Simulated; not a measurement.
AlInSb2:

```
CELL_PARAMETERS angstrom
2.27624 1.31419 7.40292
-2.27624 1.31419 7.40292
0.00000 -2.62837 7.40292
ATOMIC_POSITIONS crystal
Sb 0.62940 0.62940 0.62940
Sb 0.12057 0.12057 0.12057
In 0.50033 0.50033 0.50033
Al 0.99971 0.99971 0.99971
```

The cell comes from a database or a generator and needn't be the stable form of this composition.

| Property | Result |
| --- | --- |
| Program | unnamed code |
| Task | single point |
| Functional | PBEsol |
| Potentials or basis | built-in PAW |
| Cutoff | 420 eV (not typed: the program's choice for these potentials) |
| k mesh | 7 × 7 × 7 |
| Occupations | fermi-dirac, width 0.05 eV |
| Spin | no spin polarisation |

On this cell: pressure -1.9 GPa; largest force 0.079 eV/Å; band gap on the k mesh 0.14 eV, direct.

The same run follows on a disturbed copy (atoms moved at random, drawn with an rms of 0.05 Å):

```
CELL_PARAMETERS angstrom
2.27624 1.31419 7.40292
-2.27624 1.31419 7.40292
0.00000 -2.62837 7.40292
ATOMIC_POSITIONS crystal
Sb 0.61992 0.63566 0.63146
Sb 0.12302 0.11828 0.12075
In 0.49160 0.50855 0.49720
Al 0.99062 0.99674 0.00928
```

**Question.** What does the disturbed cell give?

**Answer.** The energy moves by +3.7 meV/atom; pressure -1.9 GPa; largest force 0.366 eV/Å; band gap on the k mesh 0.11 eV, direct.

Forces in eV/Å, atoms in the order of the input:
```
Sb   0.126 -0.182 -0.137
Sb  -0.341  0.049 -0.116
In   0.321 -0.062  0.165
Al  -0.106  0.196  0.088
```

Stress tensor (GPa, compression positive):
```
-1.85 -0.27  0.20
-0.27 -1.68  0.04
 0.20  0.04 -2.04
```

Caveats: odd divisions of the mesh miss points on the zone boundary, where band edges often lie, so the gap on the mesh can be too wide; spin-orbit coupling is left out, which moves the levels of the heavy elements; the PAW data sets come from PBE, with cores solved anew for the run's functional, which leaves a small shift of forces and pressure.

A k mesh can miss the band edges.

Of two timed runs behind this (PBEsol single point; inputs of 4 atoms), the shorter took 15 s of wall time and the longer 49 s, on one thread of Intel Xeon at 2.3 GHz. Launch command: `dft run input.yaml --threads 1 --pin off --max-ram 3584MiB --backend cpu --events-out ev --progress --plain --runs-dir out`. The hosts were shared with other jobs. The program was a development build.
